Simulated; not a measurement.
# Ti: a line through an energy map

One line of a two-coordinate grid on Ti (P6/mmm, No. 191; 6 atoms in the cell): amplitude of mode 4 (113 cm⁻¹) is varied, at amplitude of mode 5 (135 cm⁻¹) = −0.024 Å.

Method: DFT PBE, scalar-relativistic, plane waves, PAW.

6 further runs of the same task are left out: 6 set aside as unsound or not needed.

### 1 Starting point

The structure is hexagonal, space group P6/mmm (No. 191). Conventional cell: a = 4.579 Å, b = 4.579 Å, c = 2.832 Å, α = 90.00°, β = 90.00°, γ = 120.00°. Ti (site symmetry 6/mmm) has 14 Ti at 2.83 to 3.00 Å as nearest neighbours. Ti (site symmetry -6m2) has 11 Ti at 2.64 to 3.00 Å as nearest neighbours.

Coordinates:

```xyz
3
Lattice="4.5791 0.0000 0.0000 -2.2895 3.9656 0.0000 0.0000 0.0000 2.8318" Properties=species:S:1:pos:R:3 pbc="T T T"
Ti    0.0000    0.0000    0.0000
Ti    0.0000    2.6437    1.4159
Ti    2.2895    1.3219    1.4159
```

It goes back to an entry of the Materials Project, which need not be the stable form.

It is the result of an earlier relaxation at this level (volume 17.14 Å³/atom; gap on the mesh: none (metal)).

### 2 The scan

The energy is mapped over two normal modes frozen in (zone-centre modes of the cell shown, which folds in the wave vector (0, 1/2, 1/2) of the primitive cell).

- amplitude of mode 4 (113 cm⁻¹), largest displacement: 11 values from −0.142 to 0.142 Å
- amplitude of mode 5 (135 cm⁻¹), largest displacement: 11 values from −0.118 to 0.118 Å

Nothing else is relaxed (the cell and all other modes fixed). Energies count from the relaxed high-symmetry cell. Points are written as (first, second).

The modes come from a phonon run on the reference cell, made beforehand.

The patterns, per unit of each coordinate (Å):

```csv
atom,x1,y1,z1,x2,y2,z2
Ti1,0.000,0.000,0.000,0.000,0.000,0.000
Ti2,0.000,0.000,0.000,0.000,0.000,0.000
Ti3,1.000,0.000,0.000,0.000,0.000,1.000
Ti4,-1.000,0.000,0.000,0.000,0.000,1.000
Ti5,1.000,0.000,0.000,0.000,0.000,-1.000
Ti6,-1.000,0.000,0.000,0.000,0.000,-1.000
```

### 3 Grid point (−0.142 Å, −0.024 Å)

input.yaml reads:

```yaml
crystal:
  lattice:
    - [-4.5790987815, 0.0, 0.0]
    - [-2.2895493907, 3.9656158712, 2.8317615652]
    - [-2.2895493907, 3.9656158712, -2.8317615652]
  atoms:
    - { symbol: Ti, position: [0.0, 0.0, 0.0] }
    - { symbol: Ti, position: [0.0, 0.5, 0.5] }
    - { symbol: Ti, position: [0.6976771355, 0.5791663158, 0.0875003508] }
    - { symbol: Ti, position: [0.6356561979, 0.0791663158, 0.5875003508] }
    - { symbol: Ti, position: [0.3643438021, 0.4208336842, 0.9124996492] }
    - { symbol: Ti, position: [0.3023228645, 0.9208336842, 0.4124996492] }
basis:
  ecutwfc: 520.0
kpoints:
  mp_grid: { grid: [10, 10, 10] }
hamiltonian:
  xc: pbe
  pseudopotentials: { kind: paw, paw: { folder: soft_1 } }
scf:
  occupations: { method: gaussian, width: 0.15 }
output:
  forces: true
  stress: true
  eigenvalues: true
  write_density: true
  write_potential: true
  elf: true
  volumetric_format: npy
```

Launch:

```sh
> dft run input.yaml --threads 4 --pin off --max-ram 8192MiB --backend cpu --events-out ev --progress --plain --runs-dir out
```

Standard output, cut to the lines that bear on the results:

```text
Warning: RAYON_NUM_THREADS=4 ignored (pool sized by the plan → 4); use --threads N
[...]
Pseudopotentials: kind: paw
Pseudopotential: Ti, paw, valence charge 12, recommended cutoff 420 eV (normal), <dir>
Functional definition: PBE
[...]
Crystal: 6 atoms, lattice volume = 102.844 Å³
Basis set: ecut = 520 eV, 2749 PW (Γ), exchange–correlation on 72×90×90 points (8 copies of the dense FFT grid, shifted against one another)
Bands: 44, of which v1, the nominal top of the filled ones, is band 36 counted from 1 (35 counted from 0)
Symmetry: 4 space group operations
Space group: C2/c (ITA 15), of the structure as read, at distance tolerance 4.7e-5 Å
k-points: 282 of 1000
[...]
SCF iter   1: F=—  HF=-14999.253858 eV  |F-HF|=—  |Δ(HF+E_count)|=         —  Δρ=5.97e-2  dr2=4.06e0  ethr=3.10e-3  ⟨swp⟩=6.1  Hψ=42934  notcnv=0
[...]
SCF iter   9: F=-14998.004735 eV  HF=-14998.004735 eV  |F-HF|=3.47e-9  |Δ(HF+E_count)|=   7.27e-9  Δρ=1.75e-6  dr2=3.99e-9  ethr=1.39e-10  ⟨swp⟩=6.2  Hψ=57673  notcnv=0
[...]
SCF converged after 9 iterations
Free energy (F): -14998.004735 eV
[...]
E sigma→0 (E₀):  -14997.969918 eV
Entropy (-TS):   -0.069633 eV (-11.606 meV/atom)
Fermi energy:    13.346614 eV
[...]
--- Forces (eV/Å), atoms counted from 1 ---
  atom   1  Ti     0.02741287    -0.00000000    -0.00000000
  atom   2  Ti    -0.02741287     0.00000000     0.00000000
  atom   3  Ti     0.24578712    -0.19256812     0.05072815
  atom   4  Ti    -0.24578712    -0.19256812     0.05072815
  atom   5  Ti     0.24578712     0.19256812    -0.05072815
  atom   6  Ti    -0.24578712     0.19256812    -0.05072815
[...]
--- Stress (GPa, compression-positive) ---
        1.313558      -0.000000      -0.000000
       -0.000000      -0.496858      -0.031450
       -0.000000      -0.031450      -0.451935
  P = ⅓ Tr σ = 0.1216 GPa (1.216 kbar)
--- Band table (eV; the first three rows and the last of 282) ---
[...]
```

Wall time 24 s (4 threads of Intel Xeon Platinum 8488C (Sapphire Rapids), shared host); peak memory 1.4 GiB.

The maps below are laid out on this run's own conventional cell (a, b, c = 9.746, 4.579, 5.664 Å).

Density in a lattice plane of the grid's cell (edges 9.75 and 5.66 Å, at 0.000 of the third edge), which holds Ti.

Ten even steps from '0' (0.17 e/Å³) to '9' (12.21 e/Å³):
```
400000000000000595000015
000000000000001540000000
000000000000000000000000
000000014510000000000000
451000059500000000000000
950000153000000035100005
400000000000000595000015
000000000000001541000000
000000000000000000000000
000000004510000000000000
451000059500000000000000
950000154000000035100005
```
Columns run along the first of these edges and rows up along the second, over one cell in 24 and 12 even steps from the bottom left corner. Atoms in the plane (fractional): Ti at (0.00, 0.00), Ti at (0.00, 0.50), Ti at (0.67, 0.91), Ti at (0.67, 0.41), Ti at (0.33, 0.09), Ti at (0.33, 0.59).

ELF in the same plane.

Ten even steps from '0' (0.11) to '9' (0.77):
```
950640341046613979402079
105630011000107995031044
100024401540004510442000
144013059970100011003650
997020397931664014304605
694030799407970499703049
950640341046613979302079
105630011000107995031044
100024401540004510442000
144013059970100011003650
997020397931664014304605
694030799407970499703049
```
Columns run along the first of these edges and rows up along the second, over one cell in 24 and 12 even steps from the bottom left corner. Atoms in the plane (fractional): Ti at (0.00, 0.00), Ti at (0.00, 0.50), Ti at (0.67, 0.91), Ti at (0.67, 0.41), Ti at (0.33, 0.09), Ti at (0.33, 0.59).

Both are smooth fields of the valence electrons: close to the nuclei they are not physical.

Outside the cores ELF peaks at 0.77 between the atoms, 1.9 Å from Ti.

On the map this point reads 81 meV.

### 4 Point (−0.114 Å, −0.024 Å)

input.yaml reads:

```yaml
crystal:
  lattice:
    - [-4.5790987815, 0.0, 0.0]
    - [-2.2895493907, 3.9656158712, 2.8317615652]
    - [-2.2895493907, 3.9656158712, -2.8317615652]
  atoms:
    - { symbol: Ti, position: [0.0, 0.0, 0.0] }
    - { symbol: Ti, position: [0.0, 0.5, 0.5] }
    - { symbol: Ti, position: [0.6914750418, 0.5791663158, 0.0875003508] }
    - { symbol: Ti, position: [0.6418582916, 0.0791663158, 0.5875003508] }
    - { symbol: Ti, position: [0.3581417084, 0.4208336842, 0.9124996492] }
    - { symbol: Ti, position: [0.3085249582, 0.9208336842, 0.4124996492] }
basis:
  ecutwfc: 520.0
kpoints:
  mp_grid: { grid: [10, 10, 10] }
hamiltonian:
  xc: pbe
  pseudopotentials: { kind: paw, paw: { folder: soft_1 } }
scf:
  occupations: { method: gaussian, width: 0.15 }
output:
  forces: true
  stress: true
  eigenvalues: true
```

Launch:

```sh
> dft run input.yaml --threads 4 --pin off --max-ram 8192MiB --backend cpu --events-out ev --progress --plain --runs-dir out
```

Standard output, cut to the lines that bear on the results:

```text
Warning: RAYON_NUM_THREADS=4 ignored (pool sized by the plan → 4); use --threads N
[...]
[... 3 set-up lines as earlier in the session ...]
[...]
Crystal: 6 atoms, lattice volume = 102.844 Å³
Basis set: ecut = 520 eV, 2749 PW (Γ), exchange–correlation on 72×90×90 points (8 copies of the dense FFT grid, shifted against one another)
Bands: 44, of which v1, the nominal top of the filled ones, is band 36 counted from 1 (35 counted from 0)
[... 2 set-up lines as earlier in the session ...]
k-points: 282 of 1000
[...]
SCF iter   1: F=—  HF=-14999.296678 eV  |F-HF|=—  |Δ(HF+E_count)|=         —  Δρ=6.02e-2  dr2=4.18e0  ethr=3.10e-3  ⟨swp⟩=6.0  Hψ=42679  notcnv=0
[...]
SCF iter   9: F=-14998.030537 eV  HF=-14998.030537 eV  |F-HF|=1.98e-9  |Δ(HF+E_count)|=   8.94e-9  Δρ=1.50e-6  dr2=2.69e-9  ethr=1.39e-10  ⟨swp⟩=3.0  Hψ=31520  notcnv=0
[...]
SCF converged after 9 iterations
Free energy (F): -14998.030537 eV
[...]
E sigma→0 (E₀):  -14997.996342 eV
Entropy (-TS):   -0.068390 eV (-11.398 meV/atom)
Fermi energy:    13.352824 eV
[...]
--- Forces (eV/Å), atoms counted from 1 ---
  atom   1  Ti     0.02139707    -0.00000000    -0.00000000
  atom   2  Ti    -0.02139707     0.00000000     0.00000000
  atom   3  Ti     0.20803980    -0.12958592     0.05736918
  atom   4  Ti    -0.20803980    -0.12958592     0.05736918
  atom   5  Ti     0.20803980     0.12958592    -0.05736918
  atom   6  Ti    -0.20803980     0.12958592    -0.05736918
[...]
--- Stress (GPa, compression-positive) ---
        0.800602      -0.000000      -0.000000
       -0.000000      -0.338064      -0.023150
       -0.000000      -0.023150      -0.246198
  P = ⅓ Tr σ = 0.0721 GPa (0.721 kbar)
--- Band table (eV; the first three rows and the last of 282) ---
[...]
```

Run time: 24 s. Hardware: 4 threads of Intel Xeon Platinum 8488C (Sapphire Rapids), shared host; peak memory 1.4 GiB.

Energy on the map's scale: 55 meV.

### 5 Changed: chi_scale 0.0, ecutwfc left out

input.yaml, as its differences from that of step 4:

```diff
@@ -12,4 +12,2 @@
     - { symbol: Ti, position: [0.3085249582, 0.9208336842, 0.4124996492] }
-basis:
-  ecutwfc: 520.0
 kpoints:
@@ -21,5 +19,6 @@
   occupations: { method: gaussian, width: 0.15 }
+  initial_density: { chi_scale: 0.0 }
 output:
   forces: true
+  eigenvalues: true
   stress: true
-  eigenvalues: true
```

Launch:

```sh
> dft run input.yaml --threads 4 --pin off --max-ram 8192MiB --backend cpu --events-out ev --progress --plain --runs-dir out
```

Standard output, cut to the lines that bear on the results:

```text
Warning: RAYON_NUM_THREADS=4 ignored (pool sized by the plan → 4); use --threads N
[...]
[... 3 set-up lines as earlier in the session ...]
[...]
Crystal: 6 atoms, lattice volume = 102.844 Å³
Basis set: ecut = 420 eV, 1987 PW (Γ), exchange–correlation on 64×72×72 points (8 copies of the dense FFT grid, shifted against one another)
Bands: 44, of which v1, the nominal top of the filled ones, is band 36 counted from 1 (35 counted from 0)
[... 2 set-up lines as earlier in the session ...]
k-points: 282 of 1000
[...]
SCF iter   1: F=—  HF=-14999.288627 eV  |F-HF|=—  |Δ(HF+E_count)|=         —  Δρ=6.03e-2  dr2=4.19e0  ethr=3.10e-3  ⟨swp⟩=6.0  Hψ=42638  notcnv=0
[...]
SCF iter   9: F=-14998.020152 eV  HF=-14998.020152 eV  |F-HF|=1.46e-9  |Δ(HF+E_count)|=   7.81e-9  Δρ=1.34e-6  dr2=2.12e-9  ethr=1.39e-10  ⟨swp⟩=3.0  Hψ=31378  notcnv=0
[...]
SCF converged after 9 iterations
Free energy (F): -14998.020152 eV
[...]
E sigma→0 (E₀):  -14997.985951 eV
Entropy (-TS):   -0.068403 eV (-11.400 meV/atom)
Fermi energy:    13.353943 eV
[...]
--- Forces (eV/Å), atoms counted from 1 ---
  atom   1  Ti     0.02151566    -0.00000000    -0.00000000
  atom   2  Ti    -0.02151566     0.00000000     0.00000000
  atom   3  Ti     0.20780877    -0.12989110     0.05730623
  atom   4  Ti    -0.20780877    -0.12989110     0.05730623
  atom   5  Ti     0.20780877     0.12989110    -0.05730623
  atom   6  Ti    -0.20780877     0.12989110    -0.05730623
[...]
--- Stress (GPa, compression-positive) ---
        0.817404      -0.000000      -0.000000
       -0.000000      -0.322094      -0.023738
       -0.000000      -0.023738      -0.229955
  P = ⅓ Tr σ = 0.0885 GPa (0.885 kbar)
--- Band table (eV; the first three rows and the last of 282) ---
[...]
```

It took 20 s on 4 threads of Intel Xeon Platinum 8488C (Sapphire Rapids), shared host; peak memory 1.1 GiB.

| run | ending | energy change | pressure (GPa) | gap (eV) | force (eV/Å) | cycles | time |
| --- | --- | --- | --- | --- | --- | --- | --- |
| step 4 | converged | 0 | 0.1 | 0.00 | 0.25 | 9 | 24 s |
| variant | converged | +1.7 meV/atom | 0.1 | 0.00 | 0.25 | 9 | 20 s |

Changing the start and cutoff moves the energy by +1.7 meV/atom.

### 6 The run at (−0.085 Å, −0.024 Å)

input.yaml reads:

```yaml
crystal:
  lattice:
    - [-4.5790987815, 0.0, 0.0]
    - [-2.2895493907, 3.9656158712, 2.8317615652]
    - [-2.2895493907, 3.9656158712, -2.8317615652]
  atoms:
    - { symbol: Ti, position: [0.0, 0.0, 0.0] }
    - { symbol: Ti, position: [0.0, 0.5, 0.5] }
    - { symbol: Ti, position: [0.685272948, 0.5791663158, 0.0875003508] }
    - { symbol: Ti, position: [0.6480603854, 0.0791663158, 0.5875003508] }
    - { symbol: Ti, position: [0.3519396146, 0.4208336842, 0.9124996492] }
    - { symbol: Ti, position: [0.314727052, 0.9208336842, 0.4124996492] }
basis:
  ecutwfc: 520.0
kpoints:
  mp_grid: { grid: [10, 10, 10] }
hamiltonian:
  xc: pbe
  pseudopotentials: { kind: paw, paw: { folder: soft_1 } }
scf:
  occupations: { method: gaussian, width: 0.15 }
output:
  forces: true
  stress: true
  eigenvalues: true
```

Launch:

```sh
> dft run input.yaml --threads 4 --pin off --max-ram 8192MiB --backend cpu --events-out ev --progress --plain --runs-dir out
```

Standard output, cut to the lines that bear on the results:

```text
[...]
SCF converged after 9 iterations
Free energy (F): -14998.051843 eV
[...]
E sigma→0 (E₀):  -14998.018380 eV
Entropy (-TS):   -0.066926 eV (-11.154 meV/atom)
Fermi energy:    13.360047 eV
[...]
--- Forces (eV/Å), atoms counted from 1 ---
  atom   1  Ti     0.01621468    -0.00000000    -0.00000000
  atom   2  Ti    -0.01621468     0.00000000     0.00000000
  atom   3  Ti     0.16613213    -0.07615222     0.06423624
  atom   4  Ti    -0.16613213    -0.07615222     0.06423624
  atom   5  Ti     0.16613213     0.07615222    -0.06423624
  atom   6  Ti    -0.16613213     0.07615222    -0.06423624
[...]
--- Stress (GPa, compression-positive) ---
        0.422956      -0.000000      -0.000000
       -0.000000      -0.201314      -0.014518
       -0.000000      -0.014518      -0.105747
  P = ⅓ Tr σ = 0.0386 GPa (0.386 kbar)
--- Band table (eV; the first three rows and the last of 282) ---
[...]
```

It took 22 s on 4 threads of Intel Xeon Platinum 8488C (Sapphire Rapids), shared host; peak memory 1.4 GiB.

On the map this point reads 33 meV.

### 7 Changed: basis.precision f64, eigensolver.kind davidson, dr2_threshold 1.0e-11, accuracy medium

input.yaml, as its differences from that of step 6:

```diff
@@ -14,2 +14,3 @@
   ecutwfc: 520.0
+  precision: f64
 kpoints:
@@ -21,5 +22,8 @@
   occupations: { method: gaussian, width: 0.15 }
+  eigensolver: { kind: davidson }
+  convergence: { dr2_threshold: 1.0e-11 }
 output:
   forces: true
+  eigenvalues: true
   stress: true
-  eigenvalues: true
+accuracy: medium
```

Launch:

```sh
> dft run input.yaml --threads 4 --pin off --max-ram 8192MiB --backend cpu --events-out ev --progress --plain --runs-dir out
```

Standard output, cut to the lines that bear on the results:

```text
Warning: RAYON_NUM_THREADS=4 ignored (pool sized by the plan → 4); use --threads N
[...]
[... 3 set-up lines as earlier in the session ...]
[...]
Crystal: 6 atoms, lattice volume = 102.844 Å³
Basis set: ecut = 520 eV, 2749 PW (Γ), exchange–correlation on 72×90×90 points (8 copies of the dense FFT grid, shifted against one another)
Bands: 44, of which v1, the nominal top of the filled ones, is band 36 counted from 1 (35 counted from 0)
[... 2 set-up lines as earlier in the session ...]
k-points: 282 of 1000
[...]
SCF iter   1: F=—  HF=-14999.183223 eV  |F-HF|=—  |Δ(HF+E_count)|=         —  Δρ=6.02e-2  dr2=4.23e0  ethr=1.00e-1  ⟨swp⟩=4.3  Hψ=36217  notcnv=0
[...]
SCF iter  19: F=-14998.051843 eV  HF=-14998.051843 eV  |F-HF|=3.64e-12  |Δ(HF+E_count)|=  9.09e-12  Δρ=2.19e-8  dr2=9.31e-13  ethr=1.00e-12  ⟨swp⟩=2.0  Hψ=23009  notcnv=0
[...]
SCF converged after 19 iterations
Free energy (F): -14998.051843 eV
[...]
E sigma→0 (E₀):  -14998.018380 eV
Entropy (-TS):   -0.066926 eV (-11.154 meV/atom)
Fermi energy:    13.360052 eV
[...]
--- Forces (eV/Å), atoms counted from 1 ---
  atom   1  Ti     0.01621596    -0.00000000    -0.00000000
  atom   2  Ti    -0.01621596     0.00000000     0.00000000
  atom   3  Ti     0.16613236    -0.07615364     0.06423640
  atom   4  Ti    -0.16613236    -0.07615364     0.06423640
  atom   5  Ti     0.16613236     0.07615364    -0.06423640
  atom   6  Ti    -0.16613236     0.07615364    -0.06423640
[...]
--- Stress (GPa, compression-positive) ---
        0.422993      -0.000000      -0.000000
       -0.000000      -0.201283      -0.014516
       -0.000000      -0.014516      -0.105768
  P = ⅓ Tr σ = 0.0386 GPa (0.386 kbar)
--- Band table (eV; the first three rows and the last of 282) ---
[...]
```

It took 74 s on 4 threads of Intel Xeon Platinum 8488C (Sapphire Rapids), shared host; peak memory 1.2 GiB.

| run | ending | energy change | pressure (GPa) | gap (eV) | force (eV/Å) | cycles | time |
| --- | --- | --- | --- | --- | --- | --- | --- |
| step 6 | converged | 0 | 0.0 | 0.00 | 0.19 | 9 | 22 s |
| variant | converged | 0.0 meV/atom | 0.0 | 0.00 | 0.19 | 19 | 74 s |

With the changed arithmetic precision, solver and convergence setting the energy agrees within 0.5 meV/atom. Cost: 19 SCF cycles against 9, 74 s against 22 s.

[end of part 1 of 2]
